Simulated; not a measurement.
# Cu on a Al(110) slab cut from the Fm-3m phase: a probe moved over the surface at fixed height, part 2 of 4

Aim: map the energy of Cu on a Al(110) slab cut from the Fm-3m phase (16 atoms of substrate and one adsorbate in a 2 × 2 cell) over two coordinates, and find its wells, ridges and stiffness.

DFT PBE+D3(BJ), scalar-relativistic, plane waves, PAW. Earlier steps stand in the parts before.

### Step 5. The clean substrate in the cell of the map

input.yaml reads:

```yaml
crystal:
  lattice:
    - [5.6324246412, 0.0, 0.0]
    - [0.0, 7.9654513166, 0.0]
    - [0.0, 0.0, 21.2293510975]
  atoms:
    - { symbol: Al, position: [0.25, 0.25, 0.1884183827] }
    - { symbol: Al, position: [0.25, 0.75, 0.1884183827] }
    - { symbol: Al, position: [0.75, 0.25, 0.1884183827] }
    - { symbol: Al, position: [0.75, 0.75, 0.1884183827] }
    - { symbol: Al, position: [0.0, 0.0, 0.2547466541] }
    - { symbol: Al, position: [0.0, 0.5, 0.2547466541] }
    - { symbol: Al, position: [0.5, 0.0, 0.2547466541] }
    - { symbol: Al, position: [0.5, 0.5, 0.2547466541] }
    - { symbol: Al, position: [0.25, 0.25, 0.3240951258] }
    - { symbol: Al, position: [0.25, 0.75, 0.3240951258] }
    - { symbol: Al, position: [0.75, 0.25, 0.3240951258] }
    - { symbol: Al, position: [0.75, 0.75, 0.3240951258] }
    - { symbol: Al, position: [0.0, 0.0, 0.3876402562] }
    - { symbol: Al, position: [0.0, 0.5, 0.3876402562] }
    - { symbol: Al, position: [0.5, 0.0, 0.3876402562] }
    - { symbol: Al, position: [0.5, 0.5, 0.3876402562] }
basis:
  ecutwfc: 420
kpoints:
  mp_grid: { grid: [5, 4, 1] }
hamiltonian:
  xc: pbe
  dispersion: d3bj
scf:
  occupations: { method: gaussian, width: 0.1 }
output:
  forces: true
  eigenvalues: true
efield:
  axis: 3
  dipole_correction: true
  ramp_width: 0.04
```

Command:

```bash
dft run input.yaml --threads 1 --pin off --max-ram 3072MiB --backend cpu --events-out ev --progress --plain --runs-dir out
```

Output (excerpt; [...] marks lines left out):

```text
[...]
SCF converged after 6 iterations
Free energy (F): -8598.312357 eV
[...]
E sigma→0 (E₀):  -8598.293894 eV
Entropy (-TS):   -0.036927 eV (-2.308 meV/atom)
Fermi energy:    -0.612637 eV
Dipole field:    D = 0.000236 V/Å  (p = 0.001244 e·Å, saw-weighted, corrected)
Work function:   Φ+ = 3.9868 eV   Φ− = 3.9918 eV
[...]
  atom   2  Al     0.00000000    -0.00000000     0.19593622
  atom   3  Al     0.00000000    -0.00000000     0.19593622
  atom   4  Al     0.00000000    -0.00000000     0.19593622
  atom   5  Al    -0.00000000     0.00000000    -0.11152287
  atom   6  Al     0.00000000    -0.00000000    -0.11152287
  atom   7  Al    -0.00000000     0.00000000    -0.11152287
  atom   8  Al     0.00000000     0.00000000    -0.11152287
[...]
--- Band table (eV; the first three rows and the last of 9) ---
[...]
```

Run time: 28 s. Hardware: 1 thread of Intel Xeon Platinum 8488C (Sapphire Rapids), shared host; peak memory 0.9 GiB.

From the log: work function 3.99 eV.

### Step 6. The grid

Atoms count from 1 in the order of the input.

Cu is moved over the surface cell at a fixed height above a rigid substrate; the origin of the map has the adsorbate above Al13; the height is held at 2.20 Å.

The axes are (1) position of Cu17 along the first surface vector, from above Al13: 6 values from 0.000 to 0.833, periodic; (2) position of Cu17 along the second surface vector, from above Al13: 8 values from 0.000 to 0.875, periodic.

Nothing else is relaxed. Points are written as (first, second).

The two vectors of the plane (Å): (2.816, 0.000, 0.000); (0.000, 3.983, 0.000).

Below, 8 of the grid's runs; all are launched alike.

### Step 7. The run at (0/6, 0/8) of the map's two axes

input.yaml, as its differences from that of step 5:

```diff
@@ -22,2 +22,3 @@
     - { symbol: Al, position: [0.5, 0.5, 0.3876402562] }
+    - { symbol: Cu, position: [0.0, 0.0, 0.4912703667] }
 basis:
```

Command:

```bash
dft run input.yaml --threads 1 --pin off --max-ram 3072MiB --backend cpu --events-out ev --progress --plain --runs-dir out
```

Output:

```text
Warning: RAYON_NUM_THREADS=1 ignored (pool sized by the plan → 1); use --threads N
[... 3 set-up lines as earlier in the session ...]
Pseudopotential: Cu, paw, valence charge 19, recommended cutoff 420 eV (normal), Cu.paw
[... 5 set-up lines as earlier in the session ...]
Crystal: 17 atoms, lattice volume = 952.451 Å³
Basis set: ecut = 420 eV, 18655 PW (Γ), exchange–correlation on 80×108×288 points (8 copies of the dense FFT grid, shifted against one another)
Bands: 51, of which v1, the nominal top of the filled ones, is band 34 counted from 1 (33 counted from 0)
Symmetry: 4 space group operations
Space group: Pmm2 (ITA 25), of the structure as read, at distance tolerance 9.8e-5 Å
k-points: 9 of 20
[... 1 set-up line as earlier in the session ...]
Non-local potential: Cu, projectors of the file, l = 0: 3, l = 1: 2, l = 2: 3, l = 3: 1
[... 2 set-up lines as earlier in the session ...]
PAW one-centre angular grid: Cu, 590 points (default); XC on 64 Gauss nodes
[... 3 set-up lines as earlier in the session ...]
SCF iter   1: F=—  HF=-15221.887188 eV  |F-HF|=—  |Δ(HF+E_count)|=         —  Δρ=1.88e-3  dr2=1.87e-1  ethr=1.77e-3  p=0.093 e·Å  D=1.77e-2 V/Å  ΔV_dip=-0.37 eV  dr2_dipole=4.65e-2  V_vac-E_F(+/−)=3.62/4.00 eV  ⟨swp⟩=15.2  Hψ=2941  notcnv=0
efield: sawtooth ramp at fractional position 0.8198 (placed from the atoms, in the widest stretch of the axis that holds none; the zero of the levels goes with the place), width 0.0400; the density the first Hamiltonian is built on has a dipole p = 0.093 e·Å; the dipole correction subtracts the counter field D = 1.77e-2 V/Å, which shifts the + side's vacuum level by -0.37 eV against the − side's; the planar-averaged density in the ramp window peaks in size at 3.4e-5 e/Å³
preconditioner: auto → LDOS  [metal: Δε(μ)=0.015 eV  Ē_g=5.652 eV  σ=0.100 eV  W_gap=0.08  n_scr=88 (ndim 8)  ℏωp=9.2 eV  f_vac=0.551  D(μ)=7.56/eV (n_scr^D=28)  β→1.0]
SCF iter   2: F=—  HF=-15221.878330 eV  |F-HF|=—  |Δ(HF+E_count)|=   8.86e-3  Δρ=1.26e-3  dr2=2.44e-2  ethr=2.79e-4  p=0.074 e·Å  D=1.40e-2 V/Å  ΔV_dip=-0.30 eV  dr2_dipole=8.17e-4  V_vac-E_F(+/−)=3.75/4.05 eV  ⟨swp⟩=2.1  Hψ=766  notcnv=0  defer=33
SCF iter   3: F=—  HF=-15221.879188 eV  |F-HF|=—  |Δ(HF+E_count)|=   8.58e-4  Δρ=1.70e-3  dr2=2.06e-2  ethr=3.64e-5  p=0.082 e·Å  D=1.55e-2 V/Å  ΔV_dip=-0.33 eV  dr2_dipole=8.36e-4  V_vac-E_F(+/−)=3.71/4.04 eV  ⟨swp⟩=2.0  Hψ=701  notcnv=0  defer=33
SCF iter   4: F=—  HF=-15221.875510 eV  |F-HF|=—  |Δ(HF+E_count)|=   3.68e-3  Δρ=3.89e-4  dr2=1.76e-3  ethr=3.07e-5  p=0.083 e·Å  D=1.57e-2 V/Å  ΔV_dip=-0.33 eV  dr2_dipole=1.05e-4  V_vac-E_F(+/−)=3.70/4.03 eV  ⟨swp⟩=2.0  Hψ=761  notcnv=0  defer=19
SCF iter   5: F=—  HF=-15221.875176 eV  |F-HF|=—  |Δ(HF+E_count)|=   3.34e-4  Δρ=1.19e-4  dr2=1.90e-4  ethr=2.62e-6  p=0.081 e·Å  D=1.54e-2 V/Å  ΔV_dip=-0.33 eV  dr2_dipole=1.31e-5  V_vac-E_F(+/−)=3.71/4.03 eV  ⟨swp⟩=2.0  Hψ=567  notcnv=0  defer=19
SCF iter   6: F=—  HF=-15221.875189 eV  |F-HF|=—  |Δ(HF+E_count)|=   1.32e-5  Δρ=4.10e-5  dr2=1.64e-5  ethr=2.83e-7  p=0.081 e·Å  D=1.54e-2 V/Å  ΔV_dip=-0.33 eV  dr2_dipole=3.85e-7  V_vac-E_F(+/−)=3.71/4.03 eV  ⟨swp⟩=2.3  Hψ=618  notcnv=0  defer=19
SCF iter   7: F=—  HF=-15221.875751 eV  |F-HF|=—  |Δ(HF+E_count)|=   5.62e-4  Δρ=4.85e-6  dr2=3.83e-7  ethr=2.45e-8  p=0.081 e·Å  D=1.54e-2 V/Å  ΔV_dip=-0.33 eV  dr2_dipole=6.91e-9  V_vac-E_F(+/−)=3.71/4.03 eV  ⟨swp⟩=2.1  Hψ=680  notcnv=0  defer=19
SCF iter   8: F=-15221.875751 eV  HF=-15221.875751 eV  |F-HF|=6.08e-9  |Δ(HF+E_count)|=   3.82e-7  Δρ=2.03e-6  dr2=4.81e-8  ethr=1.49e-10  p=0.081 e·Å  D=1.54e-2 V/Å  ΔV_dip=-0.33 eV  dr2_dipole=2.40e-9  V_vac-E_F(+/−)=3.71/4.03 eV  ⟨swp⟩=25.7  Hψ=3016  notcnv=0
SCF 1 converged in 8 iterations: F = -15221.875751 eV  dr2 = 4.81e-8
SCF converged after 8 iterations
Free energy (F): -15221.875751 eV
Harris-Foulkes:  -15221.875751 eV  (|F-HF|=6.08e-9)
Internal energy: -15221.831782 eV  (E = F + TS)
E sigma→0 (E₀):  -15221.853767 eV
Entropy (-TS):   -0.043969 eV (-2.586 meV/atom)
Fermi energy:    -0.293645 eV
Dipole field:    D = 0.015373 V/Å  (p = 0.080918 e·Å, saw-weighted, corrected)
Work function:   Φ+ = 3.7056 eV   Φ− = 4.0320 eV
Levels:          The Fermi level and band energies are counted from a zero that moves with the ramp; work functions are not
--- Per-component energies (eV) ---
  E_band       = -877.024877
  E_kinetic    = 645.120461
  E_local      = -19346.734449  (includes V_loc(G=0)·N_el)
  E_nonlocal   = 569.934341
  E_hartree    = 9170.521595
  E_xc         = -709.343697
  E_vxc        = -557.012798  (∫ρ·V_xc dr)
  E_paw        = -9150.335664  (= ΣΔE_a)
  E_vpaw       = -529.224208  (= ΣTr[D̂ρ^β])
  E_aug_tail   = 0.000247  (compensation charges beyond the density's cutoff)
  E_efield     = 0.000622  (sawtooth field / dipole correction)
  E_vefield    = -0.136928  (∫n·V_field dr)
  E_ewald      = 3602.596114
  E_disp       = -3.591352  (pairwise vdW)
  E_smearing   = -0.043969  (= −TS)
  E_closure    = 0.000000  (closes the sum)
  Σ components = -15221.875751   (vs F -15221.875751, Δ=0.00e0)
--- Forces (eV/Å), atoms counted from 1 ---
  atom   1  Al     0.01599347    -0.00156824     0.18416131
  atom   2  Al     0.01599347     0.00156824     0.18416131
  atom   3  Al    -0.01599347    -0.00156824     0.18416131
  atom   4  Al    -0.01599347     0.00156824     0.18416131
  atom   5  Al     0.00000000     0.00000000    -0.14883009
  atom   6  Al     0.00000000     0.00000000    -0.08438595
  atom   7  Al     0.00000000     0.00000000    -0.12547100
  atom   8  Al     0.00000000     0.00000000    -0.09497875
  atom   9  Al     0.07065604    -0.03599519    -0.06946581
  atom  10  Al     0.07065604     0.03599519    -0.06946581
  atom  11  Al    -0.07065604    -0.03599519    -0.06946581
  atom  12  Al    -0.07065604     0.03599519    -0.06946581
  atom  13  Al     0.00000000     0.00000000    -0.70349814
  atom  14  Al     0.00000000     0.00000000     0.04119443
  atom  15  Al     0.00000000     0.00000000     0.13397614
  atom  16  Al     0.00000000     0.00000000    -0.01428867
  atom  17  Cu     0.00000000     0.00000000     0.53757333
  max |Σ_I F_I| component: 7.33e-5 eV/Å
--- Band table (eV; the first three rows and the last of 9) ---
  k-point 0: bands = ["-112.0461", "-69.6554", "-69.3563", "-69.3506", "-10.7440", "-8.5009", "-8.4372", "-8.3207", "-6.2194", "-6.1725", "-6.0997", "-6.0645", "-5.1271", "-4.1914", "-4.1629", "-3.9101", "-3.8250", "-3.7996", "-3.7272", "-3.2931", "-2.8391", "-2.5509", "-2.4991", "-2.4632", "-2.3189", "-2.1654", "-2.0982", "-2.0932", "-2.0086", "-1.8806", "-1.0340", "-1.0202", "-0.8391", "-0.6439", "-0.4548", "-0.1195", "-0.0901", "0.7317", "0.8847", "1.4111", "1.5311", "1.5902", "1.6566", "1.6995", "1.8266", "1.8693", "2.2210", "2.4714", "2.5477", "2.9390", "3.3291"]
  k-point 1: bands = ["-112.0461", "-69.6554", "-69.3563", "-69.3506", "-10.5998", "-9.4541", "-8.1845", "-7.3921", "-6.8237", "-6.0719", "-6.0335", "-5.1659", "-4.9615", "-4.9374", "-4.9059", "-3.8688", "-3.7377", "-3.7009", "-3.5657", "-3.0605", "-2.9796", "-2.7360", "-2.5239", "-2.4937", "-2.3303", "-2.2370", "-2.2316", "-2.0798", "-2.0762", "-1.7943", "-1.3955", "-0.6038", "-0.3410", "-0.3183", "-0.3122", "-0.0371", "0.4238", "0.4959", "0.5415", "0.8358", "0.9283", "0.9358", "1.4966", "1.8617", "2.1581", "2.3300", "2.3880", "2.6450", "2.6867", "2.7618", "2.9402"]
  k-point 2: bands = ["-112.0461", "-69.6554", "-69.3563", "-69.3506", "-10.1688", "-10.1679", "-7.8049", "-7.7586", "-5.6723", "-5.6531", "-5.6199", "-5.6169", "-5.5872", "-5.5856", "-4.9294", "-4.5719", "-3.4095", "-3.3943", "-3.2788", "-3.2752", "-3.0581", "-2.9958", "-2.7807", "-2.3868", "-2.3541", "-2.2011", "-2.0933", "-2.0349", "-1.5673", "-1.1863", "-1.1783", "-1.1390", "-1.1307", "-0.3760", "-0.0420", "-0.0375", "-0.0288", "0.3072", "0.7118", "0.8866", "1.4101", "1.4175", "1.4215", "1.4237", "1.5772", "2.1208", "2.5079", "2.6402", "2.8692", "2.8879", "3.0125"]
  k-point 8: bands = ["-112.0461", "-69.6554", "-69.3563", "-69.3506", "-9.4313", "-9.4309", "-8.5145", "-8.5135", "-7.0817", "-7.0278", "-6.1736", "-6.1221", "-4.8853", "-4.8774", "-4.3183", "-4.0063", "-4.0044", "-3.8502", "-3.3549", "-2.9699", "-2.5976", "-2.5464", "-2.3252", "-2.2890", "-2.1956", "-2.0959", "-2.0704", "-1.6416", "-1.4187", "-1.4094", "-1.3949", "-1.3621", "-0.9076", "-0.3341", "0.1269", "0.6435", "1.0065", "1.0746", "1.2332", "1.2582", "1.4312", "1.6281", "2.1339", "2.2023", "2.2538", "2.3927", "2.8576", "2.9657", "3.0306", "3.2578", "3.6656"]
```

Run time: 32 s. Hardware: 1 thread of Intel Xeon Platinum 8488C (Sapphire Rapids), shared host; peak memory 0.93 GiB.

Read from this run: work function 3.71 eV (top face), 4.03 eV (bottom face); dipole along +c 0.081 e·Å per cell.

### Step 8. Point (0/6, 2/8) of the map's two axes

input.yaml, as its differences from that of step 7:

```diff
@@ -22,3 +22,3 @@
     - { symbol: Al, position: [0.5, 0.5, 0.3876402562] }
-    - { symbol: Cu, position: [0.0, 0.0, 0.4912703667] }
+    - { symbol: Cu, position: [0.0, 0.125, 0.4912703667] }
 basis:
```

Command:

```bash
dft run input.yaml --threads 1 --pin off --max-ram 3072MiB --backend cpu --events-out ev --progress --plain --runs-dir out
```

Output (excerpt; [...] marks lines left out):

```text
[...]
SCF converged after 8 iterations
Free energy (F): -15221.938352 eV
[...]
E sigma→0 (E₀):  -15221.913874 eV
Entropy (-TS):   -0.048957 eV (-2.880 meV/atom)
Fermi energy:    -0.355841 eV
Dipole field:    D = 0.007141 V/Å  (p = 0.037586 e·Å, saw-weighted, corrected)
Work function:   Φ+ = 3.8891 eV   Φ− = 4.0406 eV
[...]
  atom   2  Al     0.06470663    -0.01434999     0.17076094
  atom   3  Al     0.03356074    -0.00896610     0.18868808
  atom   4  Al    -0.06470663    -0.01434999     0.17076094
  atom   5  Al     0.00000000     0.04144462    -0.15087406
  atom   6  Al     0.00000000    -0.02011461    -0.10311856
  atom   7  Al     0.00000000    -0.01726226    -0.11761388
  atom   8  Al     0.00000000     0.02614978    -0.09865690
[...]
--- Band table (eV; the first three rows and the last of 9) ---
[...]
```

Run time: 36 s. Hardware: 1 thread of Intel Xeon Platinum 8488C (Sapphire Rapids), shared host; peak memory 0.96 GiB.

Read from this run: work function 3.89 eV (top face), 4.04 eV (bottom face); dipole along +c 0.038 e·Å per cell.

(Continued in part 3 of 4.)
